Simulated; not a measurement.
# Ge2Mo: what a guessed cell relaxes into, part 2 of 2

The task: take a trial cell of Ge2Mo to zero force and stress.

DFT PBE, scalar-relativistic, plane waves, PAW. Earlier steps stand in the parts before.

### 4 Full relaxation

The input, input.yaml:

```yaml
crystal:
  lattice:
    - [-1.66009641, 1.66009641, 4.09318972]
    - [1.66009641, -1.66009641, 4.09318972]
    - [1.66009641, 1.66009641, -4.09318972]
  atoms:
    - { symbol: Ge, position: [0.66167426, 0.66167426, 0.0] }
    - { symbol: Ge, position: [0.33832574, 0.33832574, 0.0] }
    - { symbol: Mo, position: [0.0, 0.0, 0.0] }
basis:
  ecutwfc: 420
kpoints:
  mp_grid: { grid: [20, 20, 20] }
hamiltonian:
  xc: pbe
scf:
  occupations: { method: gaussian, width: 0.1 }
output:
  forces: true
  stress: true
  eigenvalues: true
  write_density: true
  write_potential: true
  elf: true
  volumetric_format: npy
relax:
  adjacent_minimum: "off"
  f_tol: 0.01
  max_steps: 80
  cell: { stress_tol: 0.05 }
```

Launch:

```
dft run input.yaml --threads 1 --pin off --max-ram 2560MiB --backend cpu --events-out ev --progress --plain --runs-dir out
```

The log of the run:

```text
Warning: RAYON_NUM_THREADS=1 ignored (pool sized by the plan → 1); use --threads N
Engine: dft, x86_64-unknown-linux-gnu
Pseudopotentials: kind: paw
Pseudopotential: Ge, paw, valence charge 14, recommended cutoff 420 eV (normal), Ge.paw
Pseudopotential: Mo, paw, valence charge 14, recommended cutoff 420 eV (normal), Mo.paw
Functional definition: PBE
  parameter kappa = 0.804
  parameter beta = 0.06672455060314922
  exchange = pbe_x(kappa = kappa, mu = beta*pi^2/3)
  correlation = pbe_c(beta = beta)
Crystal: 3 atoms, lattice volume = 45.122 Å³
Basis set: ecut = 420 eV, 897 PW (Γ), exchange–correlation on 64×64×64 points (8 copies of the dense FFT grid, shifted against one another)
Bands: 26, of which v1, the nominal top of the filled ones, is band 21 counted from 1 (20 counted from 0)
Symmetry: 16 space group operations
Space group: I4/mmm (ITA 139), of the structure as read, at distance tolerance 3.6e-5 Å
k-points: 641 of 8000
Non-local potential: Ge, projectors of the file, l = 0: 2, l = 1: 2, l = 2: 3, l = 3: 1
Non-local potential: Mo, projectors of the file, l = 0: 3, l = 1: 2, l = 2: 2, l = 3: 1
PAW form: soft (Blöchl's): semilocal exchange-correlation on the pseudo side does not see the compensation charge
PAW one-centre angular grid: Ge, 590 points (default); XC on 64 Gauss nodes
PAW one-centre angular grid: Mo, 590 points (default); XC on 64 Gauss nodes
Initial density: superposition of atomic densities (neutral atoms: chi_scale 0, normalization atom), corrected by the library's trained network
Initial wavefunctions: pseudopotential atomic-orbital guess
Functional: x = pbe(κ = 0.804, μ = 0.2195149727645171), c = pbe(β = 0.06672455060314922)
SCF iter   1: F=—  HF=-13546.394553 eV  |F-HF|=—  |Δ(HF+E_count)|=         —  Δρ=3.00e-3  dr2=2.63e-3  ethr=1.77e-3  ⟨swp⟩=5.3  Hψ=65297  notcnv=0
preconditioner: auto → Kerker (q_TF=auto, 2.696 Å⁻¹)  [metal: Δε(μ)=0.007 eV  Ē_g=19.654 eV  σ=0.100 eV  W_gap=0.04  n_scr=14 (ndim 8)  ℏωp=32.2 eV  f_vac=0.000  D(μ)=0.53/eV (n_scr^D=0)]
SCF iter   2: F=—  HF=-13546.395822 eV  |F-HF|=—  |Δ(HF+E_count)|=   1.27e-3  Δρ=1.66e-3  dr2=6.04e-4  ethr=6.27e-6  ⟨swp⟩=1.8  Hψ=25145  notcnv=0
SCF iter   3: F=—  HF=-13546.396022 eV  |F-HF|=—  |Δ(HF+E_count)|=   2.01e-4  Δρ=4.56e-4  dr2=1.07e-4  ethr=1.44e-6  ⟨swp⟩=2.6  Hψ=29026  notcnv=0
SCF iter   4: F=—  HF=-13546.396008 eV  |F-HF|=—  |Δ(HF+E_count)|=   1.39e-5  Δρ=1.10e-4  dr2=5.76e-6  ethr=2.56e-7  ⟨swp⟩=2.0  Hψ=26723  notcnv=0
SCF iter   5: F=—  HF=-13546.396019 eV  |F-HF|=—  |Δ(HF+E_count)|=   1.08e-5  Δρ=5.34e-5  dr2=8.40e-7  ethr=1.37e-8  ⟨swp⟩=2.0  Hψ=26031  notcnv=0
SCF iter   6: F=-13546.396019 eV  HF=-13546.396019 eV  |F-HF|=4.46e-9  |Δ(HF+E_count)|=   1.04e-7  Δρ=1.24e-5  dr2=3.89e-8  ethr=2.38e-10  ⟨swp⟩=8.4  Hψ=111344  notcnv=0
SCF 1 converged in 6 iterations: F = -13546.396019 eV  dr2 = 3.89e-8
relax step   1: F+E_penalty+E_count = -13546.39601921 eV  Δ(F+E_penalty+E_count) = +0.000e0 eV  max|allowed force component| = 9.635e-2 eV/Å  Δτ_max = 0.0000 Å  P = +3.862 GPa  Ω = 45.122 Å³  (6 SCF iters, dr2 threshold 1.00e-7 eV, accepted)
Crystal: 3 atoms, lattice volume = 46.769 Å³
Basis set: ecut = 420 eV, 905 PW (Γ), exchange–correlation on 64×64×64 points (8 copies of the dense FFT grid, shifted against one another)
Initial density: handed on by an earlier stage of this run
Initial wavefunctions: those handed on with the density
iter 1 solved again at ethr=2.88e-6 eV; its pass at ethr=3.10e-3 eV (dr2=1.21e-3 eV) is discarded
SCF iter   1: F=—  HF=-13546.404317 eV  |F-HF|=—  |Δ(HF+E_count)|=         —  Δρ=1.87e-3  dr2=1.25e-3  ethr=2.88e-6  ⟨swp⟩=2.2  Hψ=90565  notcnv=0
preconditioner: auto → Kerker (q_TF=auto, 2.680 Å⁻¹)  [metal: Δε(μ)=0.004 eV  Ē_g=19.465 eV  σ=0.100 eV  W_gap=0.02  n_scr=14 (ndim 8)  ℏωp=31.7 eV  f_vac=0.000  D(μ)=0.76/eV (n_scr^D=2)]
SCF iter   2: F=—  HF=-13546.404353 eV  |F-HF|=—  |Δ(HF+E_count)|=   3.63e-5  Δρ=1.13e-3  dr2=3.30e-4  ethr=2.88e-6  ⟨swp⟩=1.5  Hψ=17032  notcnv=0
SCF iter   3: F=—  HF=-13546.404411 eV  |F-HF|=—  |Δ(HF+E_count)|=   5.85e-5  Δρ=3.45e-4  dr2=6.14e-5  ethr=7.86e-7  ⟨swp⟩=2.1  Hψ=29413  notcnv=0
SCF iter   4: F=—  HF=-13546.404416 eV  |F-HF|=—  |Δ(HF+E_count)|=   4.91e-6  Δρ=7.62e-5  dr2=1.93e-6  ethr=1.46e-7  ⟨swp⟩=3.0  Hψ=29501  notcnv=0
SCF iter   5: F=-13546.404416 eV  HF=-13546.404416 eV  |F-HF|=1.67e-7  |Δ(HF+E_count)|=   2.88e-8  Δρ=2.48e-5  dr2=1.88e-7  ethr=7.14e-10  ⟨swp⟩=9.0  Hψ=130477  notcnv=0
SCF 2 converged in 5 iterations: F = -13546.404416 eV  dr2 = 1.88e-7
relax step   2: F+E_penalty+E_count = -13546.40441613 eV  Δ(F+E_penalty+E_count) = -8.397e-3 eV  max|allowed force component| = 4.450e-2 eV/Å  Δτ_max = 0.0006 Å  P = -2.191 GPa  Ω = 46.769 Å³  energy of the carried Pulay correction = -4.683e-4 eV  (5 SCF iters, dr2 threshold 3.00e-7 eV, accepted)
Crystal: 3 atoms, lattice volume = 46.145 Å³
iter 1 solved again at ethr=3.52e-7 eV; its pass at ethr=3.10e-3 eV (dr2=1.48e-4 eV) is discarded
SCF iter   1: F=—  HF=-13546.408981 eV  |F-HF|=—  |Δ(HF+E_count)|=         —  Δρ=6.07e-4  dr2=1.19e-4  ethr=3.52e-7  ⟨swp⟩=2.9  Hψ=83187  notcnv=0
preconditioner: auto → Kerker (q_TF=auto, 2.686 Å⁻¹)  [metal: Δε(μ)=0.004 eV  Ē_g=19.535 eV  σ=0.100 eV  W_gap=0.02  n_scr=14 (ndim 8)  ℏωp=31.9 eV  f_vac=0.000  D(μ)=0.73/eV (n_scr^D=2)]
SCF iter   2: F=—  HF=-13546.409004 eV  |F-HF|=—  |Δ(HF+E_count)|=   2.31e-5  Δρ=3.69e-4  dr2=3.49e-5  ethr=2.82e-7  ⟨swp⟩=1.6  Hψ=17123  notcnv=0
SCF iter   3: F=—  HF=-13546.409012 eV  |F-HF|=—  |Δ(HF+E_count)|=   7.96e-6  Δρ=1.08e-4  dr2=5.41e-6  ethr=8.30e-8  ⟨swp⟩=1.5  Hψ=18559  notcnv=0
SCF iter   4: F=—  HF=-13546.409011 eV  |F-HF|=—  |Δ(HF+E_count)|=   6.09e-7  Δρ=2.31e-5  dr2=3.09e-7  ethr=1.29e-8  ⟨swp⟩=3.0  Hψ=29806  notcnv=0
SCF iter   5: F=-13546.409011 eV  HF=-13546.409011 eV  |F-HF|=4.74e-8  |Δ(HF+E_count)|=   3.89e-8  Δρ=8.17e-6  dr2=4.08e-8  ethr=7.14e-10  ⟨swp⟩=7.1  Hψ=96639  notcnv=0
SCF 3 converged in 5 iterations: F = -13546.409011 eV  dr2 = 4.08e-8
relax step   3: F+E_penalty+E_count = -13546.40901100 eV  Δ(F+E_penalty+E_count) = -4.595e-3 eV  max|allowed force component| = 1.379e-2 eV/Å  Δτ_max = 0.0003 Å  P = -0.069 GPa  Ω = 46.145 Å³  energy of the carried Pulay correction = -2.929e-4 eV  (5 SCF iters, dr2 threshold 3.00e-7 eV, accepted)
Crystal: 3 atoms, lattice volume = 46.131 Å³
iter 1 solved again at ethr=2.97e-9 eV; its pass at ethr=3.10e-3 eV (dr2=1.25e-6 eV) is discarded
SCF iter   1: F=—  HF=-13546.409029 eV  |F-HF|=—  |Δ(HF+E_count)|=         —  Δρ=1.07e-4  dr2=1.96e-6  ethr=2.97e-9  ⟨swp⟩=3.0  Hψ=90764  notcnv=0
preconditioner: auto → Kerker (q_TF=auto, 2.686 Å⁻¹)  [metal: Δε(μ)=0.012 eV  Ē_g=19.539 eV  σ=0.100 eV  W_gap=0.07  n_scr=14 (ndim 8)  ℏωp=31.9 eV  f_vac=0.000  D(μ)=0.72/eV (n_scr^D=2)]
SCF iter   2: F=—  HF=-13546.409041 eV  |F-HF|=—  |Δ(HF+E_count)|=   1.27e-5  Δρ=5.94e-5  dr2=6.88e-7  ethr=2.97e-9  ⟨swp⟩=1.0  Hψ=16666  notcnv=0
SCF iter   3: F=-13546.409041 eV  HF=-13546.409041 eV  |F-HF|=1.88e-8  |Δ(HF+E_count)|=   8.36e-8  Δρ=7.74e-6  dr2=2.43e-8  ethr=2.65e-10  ⟨swp⟩=5.9  Hψ=100716  notcnv=0
SCF 4 converged in 3 iterations: F = -13546.409041 eV  dr2 = 2.43e-8
relax step   4: F+E_penalty+E_count = -13546.40904124 eV  Δ(F+E_penalty+E_count) = -3.024e-5 eV  max|allowed force component| = 3.096e-3 eV/Å  Δτ_max = 0.0008 Å  P = -0.001 GPa  Ω = 46.131 Å³  energy of the carried Pulay correction = -2.888e-4 eV  (3 SCF iters, dr2 threshold 1.11e-7 eV, accepted)
Initial wavefunctions: pseudopotential atomic-orbital guess (no wavefunctions were taken with the density)
iter 1 solved again at ethr=2.60e-8 eV; its pass at ethr=3.10e-3 eV (dr2=1.09e-5 eV) is discarded
SCF iter   1: F=—  HF=-13546.408501 eV  |F-HF|=—  |Δ(HF+E_count)|=         —  Δρ=8.16e-4  dr2=6.45e-6  ethr=2.60e-8  ⟨swp⟩=3.0  Hψ=104821  notcnv=0
SCF iter   2: F=—  HF=-13546.409119 eV  |F-HF|=—  |Δ(HF+E_count)|=   6.18e-4  Δρ=4.15e-4  dr2=1.69e-6  ethr=1.54e-8  ⟨swp⟩=1.0  Hψ=16666  notcnv=0
SCF iter   3: F=—  HF=-13546.409327 eV  |F-HF|=—  |Δ(HF+E_count)|=   2.09e-4  Δρ=8.92e-6  dr2=3.99e-8  ethr=4.03e-9  ⟨swp⟩=1.0  Hψ=16666  notcnv=0
SCF iter   4: F=—  HF=-13546.409327 eV  |F-HF|=—  |Δ(HF+E_count)|=   9.73e-9  Δρ=2.09e-6  dr2=1.37e-9  ethr=9.49e-11  ⟨swp⟩=2.0  Hψ=27567  notcnv=0
SCF iter   5: F=—  HF=-13546.409327 eV  |F-HF|=—  |Δ(HF+E_count)|=  1.31e-10  Δρ=7.02e-7  dr2=2.21e-10  ethr=3.25e-12  ⟨swp⟩=3.0  Hψ=28211  notcnv=0
SCF iter   6: F=-13546.409327 eV  HF=-13546.409327 eV  |F-HF|=3.27e-11  |Δ(HF+E_count)|=  1.64e-11  Δρ=2.39e-7  dr2=2.51e-11  ethr=1.00e-12  ⟨swp⟩=4.7  Hψ=74827  notcnv=0
SCF 5 converged in 6 iterations: F = -13546.409327 eV  dr2 = 2.51e-11
relax step   5: F+E_penalty+E_count = -13546.40932725 eV  Δ(F+E_penalty+E_count) = -2.860e-4 eV  max|allowed force component| = 3.053e-3 eV/Å  Δτ_max = 0.0000 Å  P = -0.001 GPa  Ω = 46.131 Å³  stress off target by 4.02e-3 GPa  SCF on the basis re-selected at this cell (its energy is not comparable with the rows above)  (6 SCF iters)
basis re-selected at this cell: Δ(F+E_penalty+E_count) = -2.860e-4 eV, ΔP = -0.000 GPa vs the last step (what re-selecting the basis moved, of the pressure what is left beyond the Pulay correction that the steps carried, after the strain that the cell walked since its last selection, with what the two solves' SCF thresholds leave and, on support functions, any second-order correction that the steps lacked; it is no measure of the basis error at this ecutwfc). This SCF's stress stands 4.02e-3 GPa from its target on what of the cell is left free (relax.cell.stress_tol is 5.00e-2 GPa) and its largest allowed force component is 3.05e-3 eV/Å (relax.f_tol is 1.00e-2 eV/Å): within both
SCF converged after 6 iterations
Free energy (F): -13546.409327 eV
Harris-Foulkes:  -13546.409327 eV  (|F-HF|=3.27e-11)
Internal energy: -13546.405751 eV  (E = F + TS)
E sigma→0 (E₀):  -13546.407539 eV
Entropy (-TS):   -0.003576 eV (-1.192 meV/atom)
Fermi energy:    16.576314 eV
--- Per-component energies (eV) ---
  E_band       = -191.162762
  E_kinetic    = 667.087783
  E_local      = -4707.742126  (includes V_loc(G=0)·N_el)
  E_nonlocal   = 980.929429
  E_hartree    = 2000.006749
  E_xc         = -336.539583
  E_vxc        = -360.981332  (∫ρ·V_xc dr)
  E_paw        = -7241.709954  (= ΣΔE_a)
  E_vpaw       = -770.470436  (= ΣTr[D̂ρ^β])
  E_aug_tail   = 0.000725  (compensation charges beyond the density's cutoff)
  E_ewald      = -4908.438774
  E_smearing   = -0.003576  (= −TS)
  E_closure    = 0.000000  (closes the sum)
  Σ components = -13546.409327   (vs F -13546.409327, Δ=0.00e0)
--- Forces (eV/Å), atoms counted from 1 ---
  atom   1  Ge     0.00000000     0.00000000     0.00305267
  atom   2  Ge     0.00000000     0.00000000    -0.00305267
  atom   3  Mo     0.00000000     0.00000000     0.00000000
  max |Σ_I F_I| component: 5.55e-17 eV/Å
--- Stress (GPa, compression-positive) ---
       -0.003455      -0.000000       0.000000
       -0.000000      -0.003455       0.000000
        0.000000       0.000000       0.004020
  P = ⅓ Tr σ = -0.0010 GPa (-0.010 kbar)
--- Band table (eV; the first three rows and the last of 641) ---
  k-point 0: bands = ["-44.2567", "-18.3641", "-18.3280", "-18.3280", "-8.0701", "-8.0688", "-8.0496", "-8.0280", "-8.0280", "-7.9961", "-7.9884", "-7.9874", "-7.9874", "-7.9464", "3.2619", "10.8181", "11.8630", "14.0755", "14.3720", "14.3720", "16.9995", "19.3246", "20.0474", "20.2001", "20.2001", "21.3528"]
  k-point 1: bands = ["-44.2562", "-18.3632", "-18.3318", "-18.3314", "-8.0707", "-8.0672", "-8.0504", "-8.0292", "-8.0278", "-7.9944", "-7.9927", "-7.9885", "-7.9826", "-7.9457", "3.3331", "10.8823", "11.7286", "14.0891", "14.2264", "14.5734", "16.7578", "18.9517", "19.7968", "20.2148", "20.3684", "20.9541"]
  k-point 2: bands = ["-44.2548", "-18.3609", "-18.3428", "-18.3412", "-8.0741", "-8.0629", "-8.0515", "-8.0322", "-8.0270", "-7.9965", "-7.9912", "-7.9902", "-7.9774", "-7.9435", "3.5446", "11.0632", "11.4308", "13.8377", "14.1329", "15.0376", "16.1129", "18.3077", "19.5963", "20.2413", "20.4512", "20.5988"]
  k-point 640: bands = ["-44.2565", "-18.3737", "-18.3280", "-18.3280", "-8.1245", "-8.0781", "-8.0685", "-8.0685", "-8.0625", "-7.9797", "-7.9538", "-7.9492", "-7.9492", "-7.9312", "4.9347", "6.3604", "13.8663", "15.1375", "16.0930", "16.0930", "16.2803", "16.2803", "17.0291", "19.3974", "20.7471", "23.8299"]
--- Relaxed structure (4 steps of the walk, 4 accepted, 1 SCFs on fresh bases) ---
  F+E_penalty+E_count = -13546.40932725 eV   max|allowed force component| = 3.053e-3 eV/Å   (the final SCF, on the basis selected at the relaxed cell)
  cell:  # Å, volume = 46.1308 Å³
    - [-1.6683769397057684, 1.6683769397057684, 4.143266056187574]
    - [1.6683769397057684, -1.6683769397057684, 4.143266056187574]
    - [1.6683769397057684, 1.6683769397057684, -4.143266056187574]
  atoms:
    - { symbol: Ge, position: [0.6616858099266938, 0.6616858099266938, -5.72514865132841e-34] }
    - { symbol: Ge, position: [0.3383141900733062, 0.3383141900733062, -5.775530983468177e-34] }
    - { symbol: Mo, position: [-8.829317693142124e-21, -8.829317693141325e-21, 7.788590379955538e-34] }
```

Wall time 4.1 min (1 thread of AMD EPYC 7R43 (Zen 3), shared host); peak memory 0.92 GiB.

The steps of the relaxation:

```csv
step,energy from step 1 (eV/cell),largest force component (eV/Å),pressure (GPa),volume (Å³)
1,0.0000,0.0964,3.86,45.12
2,-0.0084,0.0445,-2.19,46.77
3,-0.0130,0.0138,-0.07,46.15
4,-0.0130,0.0031,0.00,46.13
5,-0.0133,0.0031,0.00,46.13
```

Step 1 is the start. Step 5 repeats the geometry before it on a plane-wave basis chosen anew for that cell, so its energy need not be comparable with the rows above.

Lengths and angles in the start's conventional setting:

|  | before | after | change |
| --- | --- | --- | --- |
| a (Å) | 3.320 | 3.337 | +0.5 % |
| b (Å) | 3.320 | 3.337 | +0.5 % |
| c (Å) | 8.186 | 8.287 | +1.2 % |
| volume (Å³/atom) | 15.04 | 15.38 | +2.2 % |
| shortest distance (Å) | 2.647 | 2.680 | +1.2 % |
| space group (0.01 Å) | I4/mmm | I4/mmm | same |

The run keeps the 16 symmetry operations of the start, so it could not have lowered the symmetry.

Axes a, b and c in the maps are those of this run's conventional cell (a, b, c = 3.337, 3.337, 8.287 Å).

Density in a lattice plane of the grid's cell (edges 3.34 and 8.29 Å, at 0.000 of the third edge), which holds Ge and Mo.

Ten even steps from '0' (0.11 e/Å³) to '9' (46.38 e/Å³):
```
1000000000
0000000000
0000000000
0000000000
0000000000
4100000001
9300000003
1000000000
0000000000
0000000000
0000000000
1000000000
9300000003
4100000001
0000000000
0000000000
0000000000
0000000000
1000000000
1100000001
```
Columns run along the first of these edges and rows up along the second, over one cell in 10 and 20 even steps from the bottom left corner. Atoms in the plane (fractional): Ge at (0.00, 0.66), Ge at (0.00, 0.34), Mo at (0.00, 0.00).

ELF in the same plane.

Ten even steps from ' ' (0.04) to '@' (0.73):
```
@@@@##::::==::::##@@
**++--::--==--::--++
::------------------
****++--......--++**
====++--..  ..--++==
  ..--==::..::==--..
    --++==--==++--  
..::==**++==++**==::
====++**++==++**++==
====================
====++**++==++**++==
..::==**++==++**==::
    --++==--==++--  
  ..--==::..::==--..
====++--..  ..--++==
****++--......--++**
::------------------
**++--::--==--::--++
@@@@##::::==::::##@@
::%%%%::::==::::%%%%
```
Columns run along the first of these edges and rows up along the second, over one cell in 10 and 20 even steps from the bottom left corner. Atoms in the plane (fractional): Ge at (0.00, 0.66), Ge at (0.00, 0.34), Mo at (0.00, 0.00).

Both are smooth fields of the valence electrons: close to the nuclei they are not physical.

The highest ELF values outside the cores: 0.53 on the Ge–Mo line, 1.2 Å from Ge; 0.50 beside Ge, off the lines to its neighbours, 1.3 Å from Ge.

### 5 Variant: ecutwfc 33.1 Ry

The input, input.yaml:

```yaml
crystal:
  lattice:
    - [-1.6683769397, 1.6683769397, 4.1432660562]
    - [1.6683769397, -1.6683769397, 4.1432660562]
    - [1.6683769397, 1.6683769397, -4.1432660562]
  atoms:
    - { symbol: Ge, position: [0.6616858099, 0.6616858099, 0.0] }
    - { symbol: Ge, position: [0.3383141901, 0.3383141901, 0.0] }
    - { symbol: Mo, position: [0.0, 0.0, 0.0] }
basis:
  ecutwfc: "33.1 Ry"
kpoints:
  mp_grid: { grid: [20, 20, 20] }
hamiltonian:
  xc: pbe
scf:
  occupations: { method: gaussian, width: 0.1 }
output:
  forces: true
  eigenvalues: true
  stress: true
```

Launch:

```
dft run input.yaml --threads 1 --pin off --max-ram 2560MiB --backend cpu --events-out ev --progress --plain --runs-dir out
```

The log of the run (excerpt; [...] marks lines left out):

```text
Warning: RAYON_NUM_THREADS=1 ignored (pool sized by the plan → 1); use --threads N
[...]
[... 4 set-up lines as earlier in the session ...]
[...]
Crystal: 3 atoms, lattice volume = 46.131 Å³
Basis set: ecut = 450.3484423711014 eV, 1015 PW (Γ), FFT grids on a1+a3, a2+a3, a3, exchange–correlation on 48×48×72 points (8 copies of the dense FFT grid, shifted against one another)
Bands: 26, of which v1, the nominal top of the filled ones, is band 21 counted from 1 (20 counted from 0)
[... 2 set-up lines as earlier in the session ...]
k-points: 641 of 8000
[...]
SCF iter   1: F=—  HF=-13546.409158 eV  |F-HF|=—  |Δ(HF+E_count)|=         —  Δρ=2.84e-3  dr2=2.56e-3  ethr=1.77e-3  ⟨swp⟩=5.3  Hψ=64789  notcnv=0
[...]
SCF iter   6: F=-13546.410695 eV  HF=-13546.410695 eV  |F-HF|=2.64e-9  |Δ(HF+E_count)|=   1.54e-7  Δρ=1.30e-5  dr2=4.75e-8  ethr=2.38e-10  ⟨swp⟩=5.4  Hψ=78027  notcnv=0
[...]
SCF converged after 6 iterations
Free energy (F): -13546.410695 eV
[...]
E sigma→0 (E₀):  -13546.408908 eV
Entropy (-TS):   -0.003575 eV (-1.192 meV/atom)
Fermi energy:    16.576150 eV
[...]
--- Forces (eV/Å), atoms counted from 1 ---
  atom   1  Ge     0.00000000    -0.00000000     0.00290068
  atom   2  Ge     0.00000000    -0.00000000    -0.00290068
  atom   3  Mo    -0.00000000     0.00000000     0.00000000
[...]
--- Stress (GPa, compression-positive) ---
       -0.006317       0.000000       0.000000
        0.000000      -0.006317       0.000000
        0.000000       0.000000       0.001586
  P = ⅓ Tr σ = -0.0037 GPa (-0.037 kbar)
--- Band table (eV; the first three rows and the last of 641) ---
[... band rows left out ...]
[...]
```

Wall time 45 s (1 thread of AMD EPYC 7R43 (Zen 3), shared host); peak memory 0.87 GiB.

```csv
run,ending,energy change,pressure (GPa),gap (eV),force (eV/Å),cycles,time
step 4,converged,0,0.0,0.00,0.00,-,4.1 min
variant,converged,-0.5 meV/atom,0.0,0.00,0.00,6,45 s
```

Changing the cutoff leaves the energy as it was (-0.5 meV/atom).

### 6 Results

What follows sums up all 2 parts. Changes of volume or cell count from the first structure of part 1.

```
                              quantity                                                                      value
symmetry at the end (tolerance 0.05 Å)                                               space group I4/mmm (No. 139)
                     conventional cell  a = 3.337 Å, b = 3.337 Å, c = 8.287 Å, α = 90.00°, β = 90.00°, γ = 90.00°
                                volume                                                              15.38 Å³/atom
              energy over the elements                                                              -0.14 eV/atom
                       gap on the mesh                                                               none (metal)
```

In words: A negative formation energy is needed for stability but isn't enough; other structures and compounds were not set against it here. No finished test with a distortion of lower symmetry is shown, so the end may be a saddle point. Other magnetic orders were not searched.
